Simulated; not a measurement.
# Ti2C: a listed cell, distorted in several ways, part 2 of 2

Aim: see how energy, forces, stress and gap of Ti2C answer to random distortions, further strains and shifts, swapped elements, distortions that keep the symmetry, other functionals. Nothing is relaxed unless a step says so.

DFT PBE, scalar-relativistic, plane waves, PAW. Earlier steps stand in the parts before.

**4. A change within a subgroup**

The change: strain xx, yy, zz, yz, xz, xy = +2.4, +3.7, +1.7, +1.2, +2.0, -1.1 %; atoms moved by 0.25 Å root mean square, at most 0.31 Å.

The input, input.yaml:

```yaml
crystal:
  lattice:
    - [1.6640362867, 0.9607466119, 4.9378953312]
    - [-1.4913752159, 0.9951966232, 4.8762674039]
    - [0.1161651204, -1.7891461098, 4.8762594126]
  atoms:
    - { symbol: Ti, position: [0.2086777279, 0.3237660977, 0.2233837073] }
    - { symbol: Ti, position: [0.7913222721, 0.7766162927, 0.6762339023] }
    - { symbol: C, position: [0.5, 0.3996176097, 0.6003823903] }
basis:
  ecutwfc: 420
kpoints:
  mp_grid: { grid: [14, 14, 14] }
hamiltonian:
  xc: pbe
scf:
  occupations: { method: gaussian, width: 0.1 }
output:
  forces: true
  stress: true
  eigenvalues: true
  populations: true
```

Started as:

```sh
$ dft run input.yaml --threads 1 --pin off --max-ram 1331MiB --backend cpu --events-out ev --progress --plain --runs-dir out
```

Standard output, shortened:

```text
Warning: 1 symmetry operations that the atoms keep within the bar at which the run's group was sought (crystal.symmetry.tolerance 1.0e-5, or twice it) were not taken beside the 1 unitary ones that the detection took (of a slab, those that keep its plane). If the more symmetric cell is [...]
Warning: RAYON_NUM_THREADS=1 ignored (pool sized by the plan → 1); use --threads N
[...]
Pseudopotentials: kind: paw
Pseudopotential: Ti, paw, valence charge 12, recommended cutoff 420 eV (normal), Ti.paw
Pseudopotential: C, paw, valence charge 4, recommended cutoff 420 eV (normal), C.paw
Functional definition: PBE
[...]
Crystal: 3 atoms, lattice volume = 42.729 Å³
Basis set: ecut = 420 eV, 847 PW (Γ), FFT grids on a1−a3, −a1+a2, a3, exchange–correlation on 48×48×72 points (8 copies of the dense FFT grid, shifted against one another)
Bands: 18, of which v1, the nominal top of the filled ones, is band 14 counted from 1 (13 counted from 0)
Symmetry: 1 space group operations
Space group: P1 (ITA 1), of the structure as read, at distance tolerance 3.5e-5 Å
[...]
SCF converged after 7 iterations
Free energy (F): -5250.856289 eV
[...]
E sigma→0 (E₀):  -5250.849059 eV
Entropy (-TS):   -0.014461 eV (-4.820 meV/atom)
Fermi energy:    12.266492 eV
[...]
--- Forces (eV/Å), atoms counted from 1 ---
  atom   1  Ti     0.72360823    -1.49700542    -0.43437509
  atom   2  Ti     0.93457198    -1.37514139     0.43442303
  atom   3  C     -1.65817615     2.87213987    -0.00004793
[...]
--- Stress (GPa, compression-positive) ---
       -4.349170       4.024534      -5.478272
        4.024534      -8.996347      -3.163263
       -5.478267      -3.163261      -3.137917
  P = ⅓ Tr σ = -5.4945 GPa (-54.945 kbar)
--- Band table (eV; the first three rows and the last of 1376) ---
  k-point 0: bands = ["-44.6636", "-44.5859", "-21.1659", "-20.8451", "-20.8059", "-20.7545", "-20.7114", "-20.6582", "1.0969", "7.7447", "9.6407", "10.0894", "10.5991", "12.5031", "12.5173", "13.2043", "13.2109", "13.8337"]
[...]
--- Löwdin populations: 3 sites ---
  site symbol       q [e]
     0     Ti     11.4583
     1     Ti     11.4583
     2      C      4.8684
  spilling = 0.007680 (of n_electrons = 28.000000)
```

Run time: 57 s. Hardware: 1 thread of an x86-64 CPU, shared host; peak memory 1.2 GiB.

Per atom:

| atom | Löwdin electrons |
| --- | --- |
| Ti1 | 11.46 |
| Ti2 | 11.46 |
| C3 | 4.87 |

The Löwdin counts miss 0.21 of the 28 electrons, which the atomic orbitals do not span, so they are no charges.

**5. Substitution of an element, cell strained: Ti → Ni, first probe**

The change: Ni takes all sites of Ti, and lengths are scaled by 0.891 as a first guess of the size; strain xx, yy, zz, yz, xz, xy = -1.5, -1.5, -1.5, +0.0, +0.0, +0.0 %.

The input, input.yaml:

```yaml
crystal:
  lattice:
    - [1.3517856136, 0.7804537879, 4.2235298997]
    - [-1.3517856136, 0.7804537879, 4.2235298997]
    - [0.0, -1.5609075757, 4.2235298997]
  atoms:
    - { symbol: Ni, position: [0.24549783, 0.24549783, 0.24549783], spin: 2.0 }
    - { symbol: Ni, position: [0.75450217, 0.75450217, 0.75450217], spin: 2.0 }
    - { symbol: C, position: [0.5, 0.5, 0.5] }
basis:
  ecutwfc: 420
kpoints:
  mp_grid: { grid: [9, 9, 9] }
hamiltonian:
  xc: pbe
scf:
  occupations: { method: gaussian, width: 0.1 }
  lower_state_search: "off"
output:
  forces: true
  stress: true
  eigenvalues: true
  populations: true
magnetization:
  spin_polarized: true
```

Started as:

```sh
$ dft run input.yaml --threads 1 --pin off --max-ram 1331MiB --backend cpu --events-out ev --progress --plain --runs-dir out
```

Standard output, shortened:

```text
[...]
SCF converged after 13 iterations
Magnetization: 0.0000 μB (20.0000 up, 20.0000 down)
Absolute magnetization: 0.0000 μB (∫|ρ↑−ρ↓|, with the PAW one-centre terms)
Spin contamination: 0.0000 ħ² per cell (⟨S²⟩ above its minimum at these occupations)
Per-site moments (μB) at R_I (Å): [(-3.010512366589267e-7, 0.7644180913236969), (-3.0105123661356933e-7, 0.7644180913236971), (8.014804673856324e-7, 0.7644180913236969)]
Free energy (F): -11929.027465 eV
[...]
E sigma→0 (E₀):  -11929.023895 eV
Entropy (-TS):   -0.007142 eV (-2.381 meV/atom)
Fermi energy:    18.552904 eV
[...]
--- Forces (eV/Å), atoms counted from 1 ---
  atom   1  Ni     0.00000000     0.00000000     1.67059130
  atom   2  Ni    -0.00000000    -0.00000000    -1.67059130
  atom   3  C      0.00000000     0.00000000    -0.00000000
[...]
--- Stress (GPa, compression-positive) ---
       32.929499      -0.000000       0.000000
       -0.000000      32.929499      -0.000000
        0.000000      -0.000000      21.108790
  P = ⅓ Tr σ = 28.9893 GPa (289.893 kbar)
--- Band table (eV; the first three rows and the last of 170) ---
  k-point 0 ↑: bands = ["-85.7497", "-85.7303", "-46.1985", "-46.1985", "-46.1760", "-46.1760", "-46.0940", "-45.9560", "2.7600", "10.4196", "12.9432", "12.9432", "14.6609", "15.0694", "15.0694", "15.5410", "15.9031", "15.9031", "16.7691", "16.7691", "18.8290", "22.5440", "22.5440", [...]
--- Löwdin populations: 3 sites ---
  site symbol       q [e]    m [muB]
     0     Ni     17.4178    -0.0000
     1     Ni     17.4178    -0.0000
     2      C      4.8485     0.0000
  spilling = 0.007900 (of n_electrons = 40.000000)
```

Run time: 5.9 s. Hardware: 1 thread of an x86-64 CPU, shared host; peak memory 0.4 GiB.

Site by site:

| atom | Löwdin electrons |
| --- | --- |
| Ni1 | 17.42 |
| Ni2 | 17.42 |
| C3 | 4.85 |

The Löwdin counts miss 0.32 of the 40 electrons, which the atomic orbitals do not span, so they are no charges.

**6. One element swapped, cell strained: Ti → Ni**

The input, input.yaml:

```yaml
crystal:
  lattice:
    - [1.3517856136, 0.7804537879, 4.2235298997]
    - [-1.3517856136, 0.7804537879, 4.2235298997]
    - [0.0, -1.5609075757, 4.2235298997]
  atoms:
    - { symbol: Ni, position: [0.24549783, 0.24549783, 0.24549783] }
    - { symbol: Ni, position: [0.75450217, 0.75450217, 0.75450217] }
    - { symbol: C, position: [0.5, 0.5, 0.5] }
basis:
  ecutwfc: 420
kpoints:
  mp_grid: { grid: [18, 18, 18] }
hamiltonian:
  xc: pbe
scf:
  occupations: { method: gaussian, width: 0.1 }
output:
  forces: true
  stress: true
  eigenvalues: true
```

Started as:

```sh
$ dft run input.yaml --threads 1 --pin off --max-ram 1331MiB --backend cpu --events-out ev --progress --plain --runs-dir out
```

Standard output, shortened:

```text
Warning: RAYON_NUM_THREADS=1 ignored (pool sized by the plan → 1); use --threads N
[...]
[... 1 set-up line as earlier in the session ...]
Pseudopotential: Ni, paw, valence charge 18, recommended cutoff 420 eV (normal), Ni.paw
[... 2 set-up lines as earlier in the session ...]
[...]
Crystal: 3 atoms, lattice volume = 26.735 Å³
Basis set: ecut = 420 eV, 537 PW (Γ), FFT grids on a1−a3, a2−a3, a3, exchange–correlation on 40×40×64 points (8 copies of the dense FFT grid, shifted against one another)
Bands: 24, of which v1, the nominal top of the filled ones, is band 20 counted from 1 (19 counted from 0)
[... 1 set-up line as earlier in the session ...]
Space group: R-3m (ITA 166), of the structure as read, at distance tolerance 3.0e-5 Å
k-points: 580 of 5832
[...]
SCF iter   1: F=—  HF=-11929.036226 eV  |F-HF|=—  |Δ(HF+E_count)|=         —  Δρ=1.16e-2  dr2=1.92e-2  ethr=1.77e-3  ⟨swp⟩=5.0  Hψ=49945  notcnv=0
[...]
SCF iter   7: F=-11929.030259 eV  HF=-11929.030259 eV  |F-HF|=2.20e-8  |Δ(HF+E_count)|=   2.46e-8  Δρ=1.40e-5  dr2=3.01e-8  ethr=2.50e-10  ⟨swp⟩=5.7  Hψ=62846  notcnv=0
[...]
SCF converged after 7 iterations
Free energy (F): -11929.030259 eV
[...]
E sigma→0 (E₀):  -11929.026585 eV
Entropy (-TS):   -0.007347 eV (-2.449 meV/atom)
Fermi energy:    18.547374 eV
[...]
--- Forces (eV/Å), atoms counted from 1 ---
  atom   1  Ni     0.00000000     0.00000000     1.72272425
  atom   2  Ni    -0.00000000    -0.00000000    -1.72272425
  atom   3  C      0.00000000     0.00000000    -0.00000000
[...]
--- Stress (GPa, compression-positive) ---
       32.555336      -0.000000       0.000000
       -0.000000      32.555336      -0.000000
        0.000000      -0.000000      21.425346
  P = ⅓ Tr σ = 28.8453 GPa (288.453 kbar)
--- Band table (eV; the first three rows and the last of 580) ---
[... band rows left out ...]
[...]
```

It took 9.7 s on 1 thread of an x86-64 CPU, shared host; peak memory 0.61 GiB.

**7. Another functional, on a distorted cell: r2SCAN**

What differs from the listed cell: strain xx, yy, zz, yz, xz, xy = +4.3, +4.3, +4.3, +0.0, +0.0, +0.0 %.

The input, input.yaml:

```yaml
crystal:
  lattice:
    - [1.606747912, 0.9276563395, 5.0201361662]
    - [-1.606747912, 0.9276563395, 5.0201361662]
    - [0.0, -1.855312679, 5.0201361662]
  atoms:
    - { symbol: Ti, position: [0.24549783, 0.24549783, 0.24549783] }
    - { symbol: Ti, position: [0.75450217, 0.75450217, 0.75450217] }
    - { symbol: C, position: [0.5, 0.5, 0.5] }
basis:
  ecutwfc: 500
kpoints:
  mp_grid: { grid: [15, 15, 15] }
hamiltonian:
  xc: r2scan
scf:
  occupations: { method: gaussian, width: 0.1 }
output:
  forces: true
  stress: true
  eigenvalues: true
  populations: true
```

Started as:

```sh
$ dft run input.yaml --threads 1 --pin off --max-ram 1331MiB --backend cpu --events-out ev --progress --plain --runs-dir out
```

Standard output, shortened:

```text
Warning: RAYON_NUM_THREADS=1 ignored (pool sized by the plan → 1); use --threads N
[...]
[... 1 set-up line as earlier in the session ...]
Pseudopotential: Ti, paw, valence charge 12, recommended cutoff 500 eV (meta_gga), Ti.paw
Pseudopotential: C, paw, valence charge 4, recommended cutoff 500 eV (meta_gga), C.paw
Functional definition: r2SCAN
[...]
Crystal: 3 atoms, lattice volume = 44.895 Å³
Basis set: ecut = 500 eV, 1135 PW (Γ), FFT grids on a1−a3, a2−a3, a3, exchange–correlation on 96×96×160 points (64 copies of the dense FFT grid, shifted against one another)
Bands: 18, of which v1, the nominal top of the filled ones, is band 14 counted from 1 (13 counted from 0)
[... 1 set-up line as earlier in the session ...]
Space group: R-3m (ITA 166), of the structure as read, at distance tolerance 3.6e-5 Å
k-points: 344 of 3375
[...]
SCF converged after 7 iterations
Free energy (F): -5262.282194 eV
[...]
E sigma→0 (E₀):  -5262.275674 eV
Entropy (-TS):   -0.013038 eV (-4.346 meV/atom)
Fermi energy:    11.551496 eV
[...]
--- Forces (eV/Å), atoms counted from 1 ---
  atom   1  Ti    -0.00000000    -0.00000000    -1.21305279
  atom   2  Ti    -0.00000000     0.00000000     1.21305279
  atom   3  C      0.00000000     0.00000000     0.00000000
[...]
--- Stress (GPa, compression-positive) ---
      -19.512194       0.000000       0.000000
        0.000000     -19.512194      -0.000000
        0.000000      -0.000000     -18.375827
  P = ⅓ Tr σ = -19.1334 GPa (-191.334 kbar)
--- Band table (eV; the first three rows and the last of 344) ---
  k-point 0: bands = ["-47.9961", "-47.9365", "-23.3830", "-23.0309", "-23.0309", "-23.0103", "-22.9795", "-22.9795", "-0.3729", "6.8552", "9.0378", "9.0732", "9.0732", "12.0347", "12.0347", "12.5088", "13.2183", "13.2183"]
[...]
--- Löwdin populations: 3 sites ---
  site symbol       q [e]
     0     Ti     11.3837
     1     Ti     11.3837
     2      C      4.9806
  spilling = 0.009002 (of n_electrons = 28.000000)
```

It took 18 s on 1 thread of an x86-64 CPU, shared host; peak memory 0.68 GiB.

Site by site:

| atom | Löwdin electrons |
| --- | --- |
| Ti1 | 11.38 |
| Ti2 | 11.38 |
| C3 | 4.98 |

The Löwdin counts miss 0.25 of the 28 electrons, which the atomic orbitals do not span, so they are no charges.

**8. Summary of results**

This closing draws on all 2 parts.

```
step                                             case  energy (meV/atom)  pressure (GPa)  largest force (eV/Å)  gap on the mesh (eV)
   2                  a change within the space group               +0.0            -6.1                  1.56                  0.00
   3               a random distortion, cell strained            +445.2*            21.6                  5.01                  0.00
   4                       a change within a subgroup            +417.6*            -5.5                  3.32                  0.00
   6      one element swapped, cell strained: Ti → Ni                n/a            28.8                  1.72                  0.00
   7  another functional, on a distorted cell: r2SCAN                n/a           -19.1                  1.21                  0.00
```

Energies are counted from step 2, with the smearing taken to zero; a star marks another k mesh, which can shift energies by itself, so starred rows don't rank against the others. Other atoms or functionals have another zero of energy (n/a). A gap of 0.00 means none on the mesh at this level.

In words: Among the distorted cells of the listed formula and level the largest force, 5.01 eV/Å, acts on Ti2 in step 3. The distorted cells of the listed formula and level show no gap on the mesh. 
